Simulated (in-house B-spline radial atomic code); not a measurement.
**Cf⁶¹⁺: ionisation energy by several methods**

Aim: the ionisation energy of Cf⁶¹⁺ by several methods, each as the difference of two self-consistent energies (Cf⁶¹⁺ and the next ion, [Ar] 3d10 4s2 4p6).

The numbers are computed with in-house B-spline radial atomic code version 1 (scalar-relativistic (X2C), several functionals, spin-polarised; spherical all-electron atom at the radial basis limit), except any that are marked as measured or tabulated.

## Step 1: Starting point

* element: californium (Z = 98)
* charge: +61
* electrons: 37
* configuration: [Kr] 4d1
* nucleus: Fermi, rms radius 5.843 fm

The outer shells:

[Kr] 4d1
```
[Kr] core
4d [↑ ][  ][  ][  ][  ]
```

Where spins are not typed, each open shell is filled with up spins first.

## Step 2: AM05

Input settings:

```ini
Z = 98
electrons = 37.0
configuration = [Kr] 4d1
hamiltonian = x2c
method = am05
spin_polarised = True
nucleus = fermi
rms_radius = 5.843482606682491
mass_number = 251
atomic_mass = 251.079587171
speed_of_light = 137.035999084
```

Results of the run (chosen fields of its result record, rounded):

```text
{
  "status": "converged",
  "scf [iteration, energy, orbital gradient]": [
    [1, -29702.6291794, 13.9],
    [2, -29871.9535474, 2.15],
    [3, -29875.8901713, 0.903],
    [4, -29876.5874184, 0.378],
    [5, -29876.7306693, 0.0614],
    [6, -29876.7348632, 0.000406],
    [7, -29876.7348634, 1.57e-06],
    [8, -29876.7348634, 2.34e-08]
  ],
  "energy [hartree]": {"total": -29876.7348634, "kinetic": 38764.2864647, "nuclear": -73474.8092864, "coulomb": 5216.96473279, "xc": -383.176774438},
  "orbitals [hartree, bohr; first row names the columns]": [
    ["name", "occ", "eps", "<r>", "<r^2>", "<1/r>", "r_max"],
    ["1s up", 1.0, -5083.7113, 0.011424, 0.00019122, 162.76, 0.0061056],
    ["1s down", 1.0, -5083.7092, 0.011424, 0.00019122, 162.76, 0.0061056],
    ["2s up", 1.0, -1081.003, 0.050871, 0.0031434, 39.419, 0.043473],
    ["2s down", 1.0, -1080.9382, 0.05087, 0.0031433, 39.42, 0.043472],
    ["2p up", 3.0, -910.34773, 0.048347, 0.002886, 27.047, 0.037068],
    ["2p down", 3.0, -910.29066, 0.048345, 0.0028859, 27.048, 0.037067],
    ["3s up", 1.0, -371.68666, 0.13195, 0.020076, 13.945, 0.12367],
    ["3s down", 1.0, -371.6454, 0.13194, 0.020072, 13.945, 0.12367],
    ["3p up", 3.0, -324.32181, 0.13621, 0.021621, 10.701, 0.12675],
    ["3p down", 3.0, -324.27614, 0.13619, 0.021614, 10.702, 0.12675],
    ["3d up", 5.0, -285.06551, 0.12485, 0.018131, 9.5497, 0.1039],
    ["3d down", 5.0, -285.00498, 0.12484, 0.018127, 9.5499, 0.10391],
    ["4s up", 1.0, -176.84839, 0.26474, 0.079165, 6.4801, 0.26241],
    ["4s down", 1.0, -176.67758, 0.26474, 0.07917, 6.4801, 0.26238],
    ["4p up", 3.0, -159.33996, 0.27812, 0.087883, 5.321, 0.27654],
    ["4p down", 3.0, -159.17159, 0.27815, 0.087905, 5.32, 0.27652],
    ["4d up", 1.0, -143.79818, 0.27664, 0.087702, 4.8328, 0.27212]
  ],
  "sum_r [bohr^k]": {"-1": 803.9603, "1": 5.219131, "2": 1.14853},
  "radius_at_0.001 [bohr]": 0.7506,
  "radius_enclosing [bohr]": {"0.5": 0.1156, "0.9": 0.2968, "0.99": 0.4405},
  "slater [hartree]": {
    "F0(4p up,4p up)": 3.2231,
    "F2(4p up,4p up)": 1.6522,
    "F0(4p up,4p down)": 3.2229,
    "F2(4p up,4p down)": 1.6521,
    "F0(4p up,4d up)": 3.2262,
    "F2(4p up,4d up)": 1.629,
    "G1(4p up,4d up)": 2.0139,
    "G3(4p up,4d up)": 1.294,
    "F0(4p down,4p down)": 3.2227,
    "F2(4p down,4p down)": 1.652,
    "F0(4p down,4d up)": 3.226,
    "F2(4p down,4d up)": 1.6289,
    "F0(4d up,4d up)": 3.2421,
    "F2(4d up,4d up)": 1.6357,
    "F4(4d up,4d up)": 1.1161
  },
  "ionisation_energy [hartree]": 145.299117
}
```

Wall time 0.16 s (1 thread, shared host).

The run also solves the next ion with the same method; the record keeps the difference, ionisation_energy. radius_at_0.001 is where the density falls to 0.001 electrons per bohr³.

Radial density 4πr²n(r) and radial functions P(r) = rR(r):

| r (bohr) | 4πr²n | 4p down | 4d up |
| --- | --- | --- | --- |
| 0.00103 | 54.60 | 0.0271 | 0.0001 |
| 0.00148 | 75.80 | 0.0442 | 0.0003 |
| 0.00212 | 101.0 | 0.0723 | 0.0009 |
| 0.00305 | 127.8 | 0.1193 | 0.0021 |
| 0.00437 | 149.4 | 0.1945 | 0.0053 |
| 0.00626 | 157.8 | 0.3120 | 0.0131 |
| 0.00898 | 147.9 | 0.4854 | 0.0321 |
| 0.0129 | 129.5 | 0.7141 | 0.0768 |
| 0.0185 | 131.3 | 0.9508 | 0.1753 |
| 0.0265 | 168.6 | 1.0629 | 0.3724 |
| 0.0380 | 194.4 | 0.8165 | 0.7136 |
| 0.0545 | 159.2 | 0.0191 | 1.1610 |
| 0.0781 | 147.1 | -1.0566 | 1.4370 |
| 0.112 | 175.2 | -1.3647 | 0.9878 |
| 0.161 | 102.1 | 0.0392 | -0.4840 |
| 0.230 | 56.63 | 1.9313 | -1.9682 |
| 0.330 | 35.37 | 1.9875 | -1.9204 |
| 0.473 | 4.073 | 0.6988 | -0.7373 |
| 0.679 | 0.04251 | 0.0715 | -0.0905 |
| 0.974 | 1.788e-05 | 0.0014 | -0.0024 |

On the record's full grid the radial density has clear maxima near r = 0.0063, 0.038, 0.11 bohr.

## Step 3: LDA (PW92)

Settings: those of step 2 with these lines changed.

```diff
@@ -4,3 +4,3 @@
 hamiltonian = x2c
-method = am05
+method = lda,pw
 spin_polarised = True
```

From the record:

```text
{
  "status": "converged",
  "scf [iteration, energy, orbital gradient]": [
    [1, -29700.3614152, 13.9],
    [2, -29869.6362439, 2.18],
    [3, -29873.6172307, 0.913],
    [4, -29874.3209066, 0.382],
    [5, -29874.4650083, 0.0624],
    [6, -29874.469283, 0.000415],
    [7, -29874.4692831, 1.28e-06],
    [8, -29874.4692831, 2.77e-08]
  ],
  "energy [hartree]": {"total": -29874.4692831, "kinetic": 38755.5887987, "nuclear": -73466.0254685, "coulomb": 5216.85417335, "xc": -380.886786736},
  "orbitals [hartree, bohr; first row names the columns]": [
    ["name", "occ", "eps", "<r>"],
    ["1s up", 1.0, -5083.3879, 0.011426],
    ["1s down", 1.0, -5083.3853, 0.011426],
    ["2s up", 1.0, -1080.9136, 0.050877],
    ["2s down", 1.0, -1080.8493, 0.050876],
    ["2p up", 3.0, -910.41182, 0.048344],
    ["2p down", 3.0, -910.35489, 0.048343],
    ["3s up", 1.0, -371.65699, 0.13198],
    ["3s down", 1.0, -371.61206, 0.13197],
    ["3p up", 3.0, -324.33888, 0.13622],
    ["3p down", 3.0, -324.29006, 0.1362],
    ["3d up", 5.0, -285.07922, 0.12485],
    ["3d down", 5.0, -285.01773, 0.12484],
    ["4s up", 1.0, -176.82933, 0.26474],
    ["4s down", 1.0, -176.66624, 0.26474],
    ["4p up", 3.0, -159.33342, 0.27814],
    ["4p down", 3.0, -159.17235, 0.27817],
    ["4d up", 1.0, -143.80061, 0.27665]
  ],
  "sum_r [bohr^k]": {"-1": 803.8342, "1": 5.219424, "2": 1.148752},
  "ionisation_energy [hartree]": 145.304594
}
```

Run time: 0.13 s. Hardware: 1 thread, shared host.

## Step 4: BLYP

Settings: those of step 3 with these lines changed.

```diff
@@ -4,3 +4,3 @@
 hamiltonian = x2c
-method = lda,pw
+method = b88,lyp
 spin_polarised = True
```

From the record:

```text
{
  "status": "converged",
  "scf [iteration, energy, orbital gradient]": [
    [1, -29721.4311021, 13.8],
    [2, -29891.2399562, 2.12],
    [3, -29895.1496412, 0.887],
    [4, -29895.8430389, 0.372],
    [5, -29895.9857129, 0.0602],
    [6, -29895.9898686, 0.000399],
    [7, -29895.9898688, 1.94e-06],
    [8, -29895.9898688, 2.92e-08]
  ],
  "energy [hartree]": {"total": -29895.9898688, "kinetic": 38809.6336247, "nuclear": -73521.3086963, "coulomb": 5218.29262489, "xc": -402.607422113},
  "orbitals [hartree, bohr; first row names the columns]": [
    ["name", "occ", "eps", "<r>"],
    ["1s up", 1.0, -5088.2908, 0.011415],
    ["1s down", 1.0, -5088.2899, 0.011415],
    ["2s up", 1.0, -1081.7979, 0.050837],
    ["2s down", 1.0, -1081.732, 0.050835],
    ["2p up", 3.0, -910.65308, 0.04833],
    ["2p down", 3.0, -910.59584, 0.048329],
    ["3s up", 1.0, -371.92272, 0.13187],
    ["3s down", 1.0, -371.88768, 0.13186],
    ["3p up", 3.0, -324.42318, 0.13616],
    ["3p down", 3.0, -324.38395, 0.13614],
    ["3d up", 5.0, -285.10028, 0.12483],
    ["3d down", 5.0, -285.04221, 0.12482],
    ["4s up", 1.0, -176.9129, 0.26468],
    ["4s down", 1.0, -176.73015, 0.26467],
    ["4p up", 3.0, -159.36647, 0.27815],
    ["4p down", 3.0, -159.18447, 0.27817],
    ["4d up", 1.0, -143.79606, 0.27675]
  ],
  "sum_r [bohr^k]": {"-1": 804.5522, "1": 5.21842, "2": 1.148399},
  "ionisation_energy [hartree]": 145.293536
}
```

Run time: 0.15 s. Hardware: 1 thread, shared host.

## Step 5: PW91

Settings: those of step 4 with these lines changed.

```diff
@@ -4,3 +4,3 @@
 hamiltonian = x2c
-method = b88,lyp
+method = pw91,pw91
 spin_polarised = True
```

From the record:

```text
{
  "status": "converged",
  "scf [iteration, energy, orbital gradient]": [
    [1, -29721.4733276, 13.8],
    [2, -29891.3031961, 2.11],
    [3, -29895.2034461, 0.884],
    [4, -29895.8954263, 0.37],
    [5, -29896.0378888, 0.0599],
    [6, -29896.0420291, 0.000396],
    [7, -29896.0420292, 2.1e-06],
    [8, -29896.0420292, 2.91e-08]
  ],
  "energy [hartree]": {"total": -29896.0420292, "kinetic": 38808.7418332, "nuclear": -73520.4464529, "coulomb": 5218.32187495, "xc": -402.659284529},
  "orbitals [hartree, bohr; first row names the columns]": [
    ["name", "occ", "eps", "<r>"],
    ["1s up", 1.0, -5088.255, 0.011415],
    ["1s down", 1.0, -5088.2539, 0.011415],
    ["2s up", 1.0, -1081.8045, 0.050837],
    ["2s down", 1.0, -1081.7388, 0.050836],
    ["2p up", 3.0, -910.66887, 0.04833],
    ["2p down", 3.0, -910.61185, 0.048329],
    ["3s up", 1.0, -371.9504, 0.13187],
    ["3s down", 1.0, -371.91495, 0.13186],
    ["3p up", 3.0, -324.45117, 0.13615],
    ["3p down", 3.0, -324.41159, 0.13614],
    ["3d up", 5.0, -285.1259, 0.12483],
    ["3d down", 5.0, -285.06783, 0.12482],
    ["4s up", 1.0, -176.93156, 0.26467],
    ["4s down", 1.0, -176.75305, 0.26468],
    ["4p up", 3.0, -159.38524, 0.27813],
    ["4p down", 3.0, -159.20895, 0.27818],
    ["4d up", 1.0, -143.81207, 0.27674]
  ],
  "sum_r [bohr^k]": {"-1": 804.5392, "1": 5.218351, "2": 1.148356},
  "ionisation_energy [hartree]": 145.309879
}
```

Run time: 0.15 s. Hardware: 1 thread, shared host.

## Step 6: SCAN

Settings: those of step 5 with these lines changed.

```diff
@@ -4,3 +4,3 @@
 hamiltonian = x2c
-method = pw91,pw91
+method = scan,scan
 spin_polarised = True
```

From the record:

```text
{
  "status": "converged",
  "scf [iteration, energy, orbital gradient]": [
    [1, -29894.0664683, 0.369],
    [2, -29894.081636, 0.00182],
    [3, -29894.0816366, 0.000901],
    [4, -29894.0816368, 0.000446],
    [5, -29894.0816368, 1.36e-05],
    [6, -29894.0816368, 9.48e-07]
  ],
  "energy [hartree]": {"total": -29894.0816368, "kinetic": 38797.9919178, "nuclear": -73509.313454, "coulomb": 5217.93070152, "xc": -400.690802164},
  "orbitals [hartree, bohr; first row names the columns]": [
    ["name", "occ", "eps", "<r>"],
    ["1s up", 1.0, -5092.4923, 0.011417],
    ["1s down", 1.0, -5092.4893, 0.011417],
    ["2s up", 1.0, -1083.9348, 0.050823],
    ["2s down", 1.0, -1083.868, 0.050822],
    ["2p up", 3.0, -912.2166, 0.048333],
    ["2p down", 3.0, -912.15359, 0.048331],
    ["3s up", 1.0, -373.08156, 0.13175],
    ["3s down", 1.0, -373.0461, 0.13175],
    ["3p up", 3.0, -325.22624, 0.13607],
    ["3p down", 3.0, -325.18351, 0.13605],
    ["3d up", 5.0, -285.53887, 0.12485],
    ["3d down", 5.0, -285.46883, 0.12484],
    ["4s up", 1.0, -177.26241, 0.26495],
    ["4s down", 1.0, -177.01749, 0.26497],
    ["4p up", 3.0, -159.57253, 0.27823],
    ["4p down", 3.0, -159.33236, 0.27828],
    ["4d up", 1.0, -143.73067, 0.27689]
  ],
  "sum_r [bohr^k]": {"-1": 804.3778, "1": 5.219103, "2": 1.148718},
  "ionisation_energy [hartree]": 145.196967
}
```

It took 0.22 s on 1 thread, shared host.

Meta-GGA runs start from a PBE run whose iterations are not counted.

## Step 7: BP86

Settings: those of step 6 with these lines changed.

```diff
@@ -4,3 +4,3 @@
 hamiltonian = x2c
-method = scan,scan
+method = b88,p86
 spin_polarised = True
```

From the record:

```text
{
  "status": "converged",
  "scf [iteration, energy, orbital gradient]": [
    [1, -29722.346195, 13.8],
    [2, -29892.210991, 2.1],
    [3, -29896.086975, 0.88],
    [4, -29896.7754857, 0.369],
    [5, -29896.9175215, 0.0594],
    [6, -29896.9216151, 0.000396],
    [7, -29896.9216153, 2.21e-06],
    [8, -29896.9216153, 2.41e-08]
  ],
  "energy [hartree]": {"total": -29896.9216153, "kinetic": 38810.6892734, "nuclear": -73522.509114, "coulomb": 5218.44944589, "xc": -403.5512206},
  "orbitals [hartree, bohr; first row names the columns]": [
    ["name", "occ", "eps", "<r>"],
    ["1s up", 1.0, -5088.4054, 0.011415],
    ["1s down", 1.0, -5088.4044, 0.011414],
    ["2s up", 1.0, -1081.8126, 0.050835],
    ["2s down", 1.0, -1081.7473, 0.050834],
    ["2p up", 3.0, -910.66621, 0.048329],
    ["2p down", 3.0, -910.60942, 0.048327],
    ["3s up", 1.0, -371.96051, 0.13186],
    ["3s down", 1.0, -371.92599, 0.13185],
    ["3p up", 3.0, -324.45425, 0.13615],
    ["3p down", 3.0, -324.4156, 0.13613],
    ["3d up", 5.0, -285.11826, 0.12483],
    ["3d down", 5.0, -285.06086, 0.12482],
    ["4s up", 1.0, -176.93809, 0.26467],
    ["4s down", 1.0, -176.76297, 0.26468],
    ["4p up", 3.0, -159.39094, 0.2781],
    ["4p down", 3.0, -159.21814, 0.27814],
    ["4d up", 1.0, -143.80834, 0.2767]
  ],
  "sum_r [bohr^k]": {"-1": 804.5654, "1": 5.218005, "2": 1.148086},
  "ionisation_energy [hartree]": 145.306308
}
```

It took 0.15 s on 1 thread, shared host.

## Step 8: Results

| method | rung | total energy (hartree) | ΔSCF (eV) | −ε highest (eV) | ΔSCF less tabulated (eV) |
| --- | --- | --- | --- | --- | --- |
| LDA (PW92) | LDA | -29874.4693 | 3953.94 | 3913.01 (4d up) | -44.06 |
| AM05 | GGA | -29876.7349 | 3953.79 | 3912.95 (4d up) | -44.21 |
| BLYP | GGA | -29895.9899 | 3953.64 | 3912.89 (4d up) | -44.36 |
| PW91 | GGA | -29896.0420 | 3954.08 | 3913.33 (4d up) | -43.92 |
| BP86 | GGA | -29896.9216 | 3953.99 | 3913.22 (4d up) | -44.01 |
| SCAN | meta-GGA | -29894.0816 | 3951.01 | 3911.11 (4d up) | -46.99 |

**Reading.** Tables give 3998 ± 12 eV (tabulated theoretical; NIST Atomic Spectra Database) for the ionisation energy. PW91 misses by -43.92 eV, the least, and SCAN by -46.99 eV (1.2 %), the most. Mean absolute error by rung (exchange-only levels left out): LDA 44.06 eV, GGA 44.13 eV, meta-GGA 46.99 eV. All methods miss on the same side by much the same amount, which points to something that they share. Relativistic terms that these runs lack can be as large as the gaps between close methods, so the nearest may be so by luck. Spin-orbit coupling is left out. Open shells are averaged (over orientations, and over spins where the run is restricted), while tables refer to the lowest levels.

Members of this set that are not shown: 1 used exact exchange with fractional occupations of an open shell, which is unsound here.

Cost against accuracy (CPU time on one thread of a shared host; * marks runs that also wrote radial tables):

| method | CPU time | miss (eV) |
| --- | --- | --- |
| LDA (PW92) | 0.13 s | -44.06 |
| BLYP | 0.15 s | -44.36 |
| PW91 | 0.15 s | -43.92 |
| BP86 | 0.15 s | -44.01 |
| AM05* | 0.16 s | -44.21 |
| SCAN | 0.22 s | -46.99 |
